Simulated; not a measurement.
Geometry optimisation, DFT PBEsol, scalar-relativistic, plane waves, PAW.

Input file:

```yaml
crystal:
  lattice:
    - [-4.788004, -4.866582, 0.0]
    - [4.788004, -4.866582, 0.0]
    - [0.0, 0.0, 6.481796]
  atoms:
    - { symbol: Sn, position: [0.0, 0.5, 0.25] }
    - { symbol: Sn, position: [0.5, 0.5, 0.0] }
    - { symbol: O, position: [0.1935515, 0.4854065, 0.0] }
    - { symbol: O, position: [0.0145935, 0.8064485, 0.25] }
    - { symbol: O, position: [0.9854065, 0.1935515, 0.25] }
    - { symbol: O, position: [0.8064485, 0.5145935, 0.0] }
    - { symbol: Sn, position: [0.0, 0.5, 0.75] }
    - { symbol: Sn, position: [0.5, 0.5, 0.5] }
    - { symbol: O, position: [0.1935515, 0.4854065, 0.5] }
    - { symbol: O, position: [0.0145935, 0.8064485, 0.75] }
    - { symbol: O, position: [0.9854065, 0.1935515, 0.75] }
    - { symbol: O, position: [0.8064485, 0.5145935, 0.5] }
    - { symbol: Sn, position: [0.5, 0.0, 0.25] }
    - { symbol: Sn, position: [0.0, 0.0, 0.0] }
    - { symbol: O, position: [0.6935515, 0.9854065, 0.0] }
    - { symbol: O, position: [0.5145935, 0.3064485, 0.25] }
    - { symbol: O, position: [0.4854065, 0.6935515, 0.25] }
    - { symbol: O, position: [0.3064485, 0.0145935, 0.0] }
    - { symbol: Sn, position: [0.5, 0.0, 0.75] }
    - { symbol: Sn, position: [0.0, 0.0, 0.5] }
    - { symbol: O, position: [0.6935515, 0.9854065, 0.5] }
    - { symbol: O, position: [0.5145935, 0.3064485, 0.75] }
    - { symbol: O, position: [0.4854065, 0.6935515, 0.75] }
    - { symbol: O, position: [0.3064485, 0.0145935, 0.5] }
    - { symbol: B, position: [0.2262643, 0.6465354, 0.2757484], spin: 1.0 }
magnetization:
  spin_polarized: true
basis:
  ecutwfc: 420.0
kpoints:
  mp_grid: { grid: [2, 2, 2] }
hamiltonian:
  xc: pbesol
  pseudopotentials: { kind: paw, paw: { folder: soft_1 } }
scf:
  occupations: { method: gaussian, width: 0.02 }
  lower_state_search: "off"
relax:
  f_tol: 0.03
  max_steps: 60
  adjacent_minimum: "off"
output:
  write_density: true
  write_potential: true
  elf: true
  volumetric_format: npy
```

Command:

```bash
$ dft run input.yaml --threads 4 --pin off --max-ram 10240MiB --backend cpu --events-out ev --progress --plain --runs-dir out
```

Where does it end, and by what steps?

The run converged. Limits of this set-up: coarse k mesh, PAW files made for another functional, a small cell, in which the defect meets its images, a typed lattice constant that wasn't relaxed here. After 11 steps the energy has fallen by 6.532 eV; O9 moved furthest, 0.75 Å. The start is strongly strained (largest force component 11 eV/Å), so its close contacts needn't be bonds. Parted: Sn1–O9 (2.09 → 2.77 Å).

```json
{"step": "0", "energy less start (eV)": "0.0000", "largest force component (eV/Å)": "11.130", "accepted": "yes"}
{"step": "1", "energy less start (eV)": "-3.2837", "largest force component (eV/Å)": "3.077", "accepted": "yes"}
{"step": "2", "energy less start (eV)": "-4.8485", "largest force component (eV/Å)": "1.595", "accepted": "yes"}
{"step": "3", "energy less start (eV)": "-5.8905", "largest force component (eV/Å)": "1.910", "accepted": "yes"}
{"step": "4", "energy less start (eV)": "-6.3025", "largest force component (eV/Å)": "0.656", "accepted": "yes"}
{"step": "5", "energy less start (eV)": "-6.4596", "largest force component (eV/Å)": "0.621", "accepted": "yes"}
{"step": "6", "energy less start (eV)": "-6.5147", "largest force component (eV/Å)": "0.267", "accepted": "yes"}
{"step": "7", "energy less start (eV)": "-6.5273", "largest force component (eV/Å)": "0.128", "accepted": "yes"}
{"step": "8", "energy less start (eV)": "-6.5296", "largest force component (eV/Å)": "0.064", "accepted": "yes"}
{"step": "9", "energy less start (eV)": "-6.5309", "largest force component (eV/Å)": "0.101", "accepted": "yes"}
{"step": "10", "energy less start (eV)": "-6.5318", "largest force component (eV/Å)": "0.046", "accepted": "yes"}
{"step": "11", "energy less start (eV)": "-6.5320", "largest force component (eV/Å)": "0.012", "accepted": "yes"}
```

```xyz
25
Lattice="-4.7880 -4.8666 0.0000 4.7880 -4.8666 0.0000 0.0000 0.0000 6.4818" Properties=species:S:1:pos:R:3
Sn 2.098 -2.230 1.321
Sn -0.024 -4.798 -0.065
O 1.222 -3.223 -0.415
O 3.572 -4.315 1.820
O -3.788 -5.473 1.603
O -1.408 -6.377 -0.058
Sn 2.475 -2.411 4.728
Sn -0.148 -4.958 3.318
O 1.700 -3.954 3.458
O 3.914 -3.881 4.889
O -3.715 -5.702 4.861
O -1.472 -6.454 3.075
Sn -2.287 -2.449 1.645
Sn -0.030 0.050 -0.013
O 1.372 -8.112 0.093
O -0.878 -3.974 1.639
O 1.329 -5.394 1.646
O -1.382 -1.539 -0.021
Sn -2.453 -2.427 4.880
Sn 0.059 0.001 3.329
O 1.359 -8.096 3.192
O -1.142 -4.043 4.840
O 0.783 -5.932 4.905
O -1.311 -1.627 3.317
B 2.168 -4.266 2.136
```

Whether the end is a true minimum wasn't checked by a vibrational analysis.

Time of the run: 100 s on 4 threads of Intel(R) Xeon(R) Platinum 8259CL CPU @ 2.50GHz (Skylake/Cascade Lake), on a shared host, peak memory 1.4 GiB.
